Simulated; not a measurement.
**HfH3: energies, forces and stress near the listed structure**

Aim: see how energy, forces, stress and gap of HfH3 answer to random distortions, further strains and shifts, distortions that keep the symmetry, other functionals. Nothing is relaxed unless a step says so.

Program: an electronic-structure code. Level of theory: DFT PBEsol, scalar-relativistic, plane waves, PAW. These are calculated values, not measurements.

## Step 1: The starting structure

Symmetry: I4/mmm, No. 139, tetragonal system. Conventional cell: a = 3.053 Å, b = 3.053 Å, c = 6.068 Å, α = 90.00°, β = 90.00°, γ = 90.00°. Hf (site symmetry 4/mmm) has 12 H at 2.15 to 2.16 Å as nearest neighbours. H (site symmetry -4m2) has 4 Hf at 2.15 Å and 8 H at 2.15 to 2.16 Å as nearest neighbours. Around H (site symmetry 4/mmm) lie 8 H at 2.15 Å and 4 Hf at 2.16 Å.

Structure file:

```
Hf H
1.0
    -1.52651    1.52651    3.03403
     1.52651   -1.52651    3.03403
     1.52651    1.52651   -3.03403
Hf H
1 3
Direct
  0.00000 0.00000 0.00000
  0.75000 0.25000 0.50000
  0.25000 0.75000 0.50000
  0.50000 0.50000 0.00000
```

The structure comes from the Materials Project (structure only).

## Step 2: A distortion that keeps the symmetry

The change: strain xx, yy, zz, yz, xz, xy = +4.4, +4.4, -4.6, +0.0, +0.0, +0.0 %.

input.yaml

```yaml
crystal:
  lattice:
    - [-1.5932969, 1.5932969, 2.89370802]
    - [1.5932969, -1.5932969, 2.89370802]
    - [1.5932969, 1.5932969, -2.89370802]
  atoms:
    - { symbol: Hf, position: [0.0, 0.0, 0.0] }
    - { symbol: H, position: [0.75, 0.25, 0.5] }
    - { symbol: H, position: [0.25, 0.75, 0.5] }
    - { symbol: H, position: [0.5, 0.5, 0.0] }
basis:
  ecutwfc: 420
kpoints:
  mp_grid: { grid: [20, 20, 20] }
hamiltonian:
  xc: pbesol
scf:
  occupations: { method: gaussian, width: 0.1 }
output:
  forces: true
  stress: true
  eigenvalues: true
  populations: true
```

The program printed, cut to the lines that bear on the results:

```text
Warning: RAYON_NUM_THREADS=1 ignored (pool sized by the plan → 1); use --threads N
[...]
Pseudopotentials: kind: paw
Pseudopotential: Hf, paw, valence charge 26, recommended cutoff 420 eV (normal), Hf.paw
Pseudopotential: H, paw, valence charge 1, recommended cutoff 420 eV (normal), H.paw
Functional definition: PBEsol
[...]
Crystal: 4 atoms, lattice volume = 29.384 Å³
Basis set: ecut = 420 eV, 581 PW (Γ), exchange–correlation on 50×50×50 points (8 copies of the dense FFT grid, shifted against one another)
Bands: 19, of which v1, the nominal top of the filled ones, is band 15 counted from 1 (14 counted from 0)
Symmetry: 16 space group operations
Space group: I4/mmm (ITA 139), of the structure as read, at distance tolerance 3.1e-5 Å
k-points: 641 of 8000
[...]
SCF iter   1: F=—  HF=-15646.023883 eV  |F-HF|=—  |Δ(HF+E_count)|=         —  Δρ=7.53e-3  dr2=1.05e-2  ethr=1.77e-3  ⟨swp⟩=4.1  Hψ=47702  notcnv=0
[...]
SCF iter   6: F=-15646.021289 eV  HF=-15646.021289 eV  |F-HF|=8.08e-9  |Δ(HF+E_count)|=   2.02e-8  Δρ=1.57e-5  dr2=4.54e-8  ethr=3.45e-10  ⟨swp⟩=5.9  Hψ=54774  notcnv=0
[...]
SCF converged after 6 iterations
Free energy (F): -15646.021289 eV
[...]
E sigma→0 (E₀):  -15646.018055 eV
Entropy (-TS):   -0.006469 eV (-1.617 meV/atom)
Fermi energy:    17.198631 eV
[...]
--- Forces (eV/Å), atoms counted from 1 ---
  atom   1  Hf     0.00000000     0.00000000    -0.00000000
  atom   2  H      0.00000000     0.00000000     0.00000000
  atom   3  H      0.00000000     0.00000000     0.00000000
  atom   4  H      0.00000000     0.00000000     0.00000000
[...]
--- Stress (GPa, compression-positive) ---
      -14.419703      -0.000000       0.000000
       -0.000000     -14.419703       0.000000
       -0.000000      -0.000000      -3.930767
  P = ⅓ Tr σ = -10.9234 GPa (-109.234 kbar)
--- Band table (eV; the first three rows and the last of 641) ---
  k-point 0: bands = ["-45.8906", "-14.5585", "-14.3013", "-14.3013", "4.0822", "4.1173", "4.1366", "4.1366", "4.1438", "4.1944", "4.1944", "4.9624", "14.6151", "15.4392", "16.0445", "17.3593", "17.3593", "20.5140", "22.2139"]
[...]
--- Löwdin populations: 4 sites ---
  site symbol       q [e]
     0     Hf     25.6268
     1      H      1.1224
     2      H      1.1224
     3      H      1.0850
  spilling = 0.001500 (of n_electrons = 29.000000)
```

Wall time 8.7 s (1 thread of an x86-64 CPU, shared host); peak memory 0.61 GiB.

Per atom:

```
atom  Löwdin electrons
 Hf1             25.63
  H2              1.12
  H3              1.12
  H4              1.08
```

## Step 3: Strain and moves within the space group

Against the listed cell: strain xx, yy, zz, yz, xz, xy = -0.8, -0.8, -9.8, +0.0, +0.0, +0.0 %.

input.yaml, as its differences from that of step 2:

```diff
@@ -2,5 +2,5 @@
   lattice:
-    - [-1.5932969, 1.5932969, 2.89370802]
-    - [1.5932969, -1.5932969, 2.89370802]
-    - [1.5932969, 1.5932969, -2.89370802]
+    - [-1.5145288808, 1.5145288808, 2.7371519688]
+    - [1.5145288808, -1.5145288808, 2.7371519688]
+    - [1.5145288808, 1.5145288808, -2.7371519688]
   atoms:
@@ -22,2 +22 @@
   eigenvalues: true
-  populations: true
```

The program printed, cut to the lines that bear on the results:

```text
Warning: RAYON_NUM_THREADS=1 ignored (pool sized by the plan → 1); use --threads N
[...]
[... 4 set-up lines as earlier in the session ...]
[...]
Crystal: 4 atoms, lattice volume = 25.114 Å³
Basis set: ecut = 420 eV, 493 PW (Γ), exchange–correlation on 48×48×48 points (8 copies of the dense FFT grid, shifted against one another)
Bands: 19, of which v1, the nominal top of the filled ones, is band 15 counted from 1 (14 counted from 0)
[... 1 set-up line as earlier in the session ...]
Space group: I4/mmm (ITA 139), of the structure as read, at distance tolerance 2.9e-5 Å
k-points: 641 of 8000
[...]
SCF iter   1: F=—  HF=-15646.029277 eV  |F-HF|=—  |Δ(HF+E_count)|=         —  Δρ=8.08e-3  dr2=7.55e-3  ethr=1.77e-3  ⟨swp⟩=4.8  Hψ=49405  notcnv=0
[...]
SCF converged after 6 iterations
Free energy (F): -15646.027727 eV
[...]
E sigma→0 (E₀):  -15646.024973 eV
Entropy (-TS):   -0.005506 eV (-1.377 meV/atom)
Fermi energy:    20.420505 eV
[...]
--- Forces (eV/Å), atoms counted from 1 ---
  atom   1  Hf     0.00000000     0.00000000     0.00000000
  atom   2  H      0.00000000    -0.00000000     0.00000000
  atom   3  H     -0.00000000     0.00000000     0.00000000
  atom   4  H      0.00000000     0.00000000     0.00000000
[...]
--- Stress (GPa, compression-positive) ---
       10.583910       0.000000      -0.000000
        0.000000      10.583910      -0.000000
        0.000000       0.000000      18.015746
  P = ⅓ Tr σ = 13.0612 GPa (130.612 kbar)
--- Band table (eV; the first three rows and the last of 641) ---
  k-point 0: bands = ["-42.3578", "-11.0113", "-10.7171", "-10.7171", "6.9890", "7.6080", "7.6839", "7.7104", "7.7104", "7.7323", "7.7830", "7.7830", "17.5504", "18.2945", "19.2011", "20.4950", "20.4950", "24.3607", "26.2352"]
[...]
```

Wall time 6.7 s (1 thread of an x86-64 CPU, shared host); peak memory 0.6 GiB.

## Step 4: Random moves and strain, cell strained

What differs from the listed cell: strain xx, yy, zz, yz, xz, xy = +4.9, +5.3, +4.4, -0.2, -0.5, -0.5 %; atoms moved by 0.25 Å root mean square, at most 0.32 Å.

input.yaml

```yaml
crystal:
  lattice:
    - [-1.6226267525, 1.6101053634, 3.1704993877]
    - [1.5951384226, -1.6203603915, 3.1618287995]
    - [1.6073921627, 1.6051258018, -3.1756589982]
  atoms:
    - { symbol: Hf, position: [0.0447636646, 0.0689626228, 0.0105731236] }
    - { symbol: H, position: [0.7521640248, 0.1817977257, 0.4569377771] }
    - { symbol: H, position: [0.2694951747, 0.7091550005, 0.5371762554] }
    - { symbol: H, position: [0.4335771358, 0.540084651, -0.0046871561] }
basis:
  ecutwfc: 420
kpoints:
  mp_grid: { grid: [12, 12, 16] }
hamiltonian:
  xc: pbesol
scf:
  occupations: { method: gaussian, width: 0.1 }
output:
  forces: true
  stress: true
  eigenvalues: true
  populations: true
```

The program printed, cut to the lines that bear on the results:

```text
Warning: RAYON_NUM_THREADS=1 ignored (pool sized by the plan → 1); use --threads N
[...]
[... 4 set-up lines as earlier in the session ...]
[...]
Crystal: 4 atoms, lattice volume = 32.600 Å³
Basis set: ecut = 420 eV, 631 PW (Γ), exchange–correlation on 54×54×54 points (8 copies of the dense FFT grid, shifted against one another)
Bands: 19, of which v1, the nominal top of the filled ones, is band 15 counted from 1 (14 counted from 0)
Symmetry: 1 space group operations
Space group: P1 (ITA 1), of the structure as read, at distance tolerance 3.2e-5 Å
k-points: 1156 of 2304 (time reversal used)
[...]
Entropy (-TS):   -0.007486 eV (-1.871 meV/atom)
Fermi energy:    15.106624 eV
[...]
--- Forces (eV/Å), atoms counted from 1 ---
  atom   1  Hf    -0.96350165     0.41139858    -1.57799136
  atom   2  H      0.35233718    -0.45395696     0.51184053
  atom   3  H      0.83258956    -0.23257407     0.92818197
  atom   4  H     -0.22142793     0.27513280     0.13794502
[...]
--- Stress (GPa, compression-positive) ---
       -7.879356       0.727518       6.372592
        0.727518     -11.015223      -3.185652
        6.372591      -3.185651      -8.855712
  P = ⅓ Tr σ = -9.2501 GPa (-92.501 kbar)
--- Band table (eV; the first three rows and the last of 1156) ---
  k-point 0: bands = ["-47.9183", "-16.6548", "-16.3609", "-16.3426", "2.0688", "2.0729", "2.1049", "2.1084", "2.1186", "2.1570", "2.1649", "3.8029", "11.4639", "12.5650", "15.3014", "15.8463", "17.3556", "17.6811", "18.5704"]
[...]
--- Löwdin populations: 4 sites ---
  site symbol       q [e]
     0     Hf     25.6019
     1      H      1.1294
     2      H      1.1225
     3      H      1.0969
  spilling = 0.001702 (of n_electrons = 29.000000)
```

Run time: 30 s. Hardware: 1 thread of an x86-64 CPU, shared host; peak memory 0.97 GiB.

Per atom:

```
atom  Löwdin electrons
 Hf1             25.60
  H2              1.13
  H3              1.12
  H4              1.10
```

## Step 5: Functional and cell changed: LDA

What differs from the listed cell: strain xx, yy, zz, yz, xz, xy = -1.6, -1.6, -1.6, +0.0, +0.0, +0.0 %.

input.yaml

```yaml
crystal:
  lattice:
    - [-1.5017214451, 1.5017214451, 2.9847593203]
    - [1.5017214451, -1.5017214451, 2.9847593203]
    - [1.5017214451, 1.5017214451, -2.9847593203]
  atoms:
    - { symbol: Hf, position: [0.0, 0.0, 0.0] }
    - { symbol: H, position: [0.75, 0.25, 0.5] }
    - { symbol: H, position: [0.25, 0.75, 0.5] }
    - { symbol: H, position: [0.5, 0.5, 0.0] }
basis:
  ecutwfc: 420
kpoints:
  mp_grid: { grid: [20, 20, 20] }
hamiltonian:
  xc: lda
scf:
  occupations: { method: gaussian, width: 0.1 }
output:
  forces: true
  stress: true
  eigenvalues: true
```

The program printed, cut to the lines that bear on the results:

```text
Warning: RAYON_NUM_THREADS=1 ignored (pool sized by the plan → 1); use --threads N
[...]
[... 3 set-up lines as earlier in the session ...]
Functional definition: SPW92
[...]
Crystal: 4 atoms, lattice volume = 26.925 Å³
Basis set: ecut = 420 eV, 493 PW (Γ)
Bands: 19, of which v1, the nominal top of the filled ones, is band 15 counted from 1 (14 counted from 0)
[... 1 set-up line as earlier in the session ...]
Space group: I4/mmm (ITA 139), of the structure as read, at distance tolerance 3.0e-5 Å
k-points: 641 of 8000
[...]
SCF iter   1: F=—  HF=-15525.039332 eV  |F-HF|=—  |Δ(HF+E_count)|=         —  Δρ=1.26e-2  dr2=3.58e-2  ethr=1.77e-3  ⟨swp⟩=4.7  Hψ=49058  notcnv=0
[...]
SCF converged after 7 iterations
Free energy (F): -15525.025966 eV
[...]
E sigma→0 (E₀):  -15525.023974 eV
Entropy (-TS):   -0.003984 eV (-0.996 meV/atom)
Fermi energy:    18.713038 eV
[...]
--- Forces (eV/Å), atoms counted from 1 ---
  atom   1  Hf     0.00000000     0.00000000     0.00000000
  atom   2  H      0.00000000    -0.00000000     0.00000000
  atom   3  H      0.00000000     0.00000000     0.00000000
  atom   4  H     -0.00000000     0.00000000    -0.00000000
[...]
--- Stress (GPa, compression-positive) ---
        1.525528       0.000000      -0.000000
        0.000000       1.525528       0.000000
       -0.000000      -0.000000      -4.140180
  P = ⅓ Tr σ = -0.3630 GPa (-3.630 kbar)
--- Band table (eV; the first three rows and the last of 641) ---
  k-point 0: bands = ["-44.1690", "-12.9120", "-12.4799", "-12.4799", "5.7845", "5.8122", "5.8457", "5.8457", "5.8618", "5.9229", "5.9229", "5.9565", "14.6654", "16.4877", "18.2177", "19.4140", "19.4140", "22.9539", "25.4414"]
[...]
```

Wall time 9 s (1 thread of an x86-64 CPU, shared host); peak memory 0.6 GiB.

## Step 6: Summary of results

| step | case | energy (meV/atom) | pressure (GPa) | largest force (eV/Å) | gap on the mesh (eV) |
| --- | --- | --- | --- | --- | --- |
| 2 | a distortion that keeps the symmetry | +0.0 | -10.9 | 0.00 | 0.00 |
| 3 | strain and moves within the space group | -1.7 | 13.1 | 0.00 | 0.00 |
| 4 | random moves and strain, cell strained | +182.7* | -9.3 | 1.89 | 0.00 |
| 5 | functional and cell changed: LDA | n/a | -0.4 | 0.00 | 0.00 |

Energies are counted from step 2, with the smearing taken to zero; a star marks another k mesh, which can shift energies by itself, so starred rows don't rank against the others. Other atoms or functionals have another zero of energy (n/a). A gap of 0.00 means none on the mesh at this level.

**Reading.** Among the distorted cells of the listed formula and level the largest force, 1.89 eV/Å, acts on Hf1 in step 4. The distorted cells of the listed formula and level show no gap on the mesh. The runs treat Hf without spin-orbit coupling.
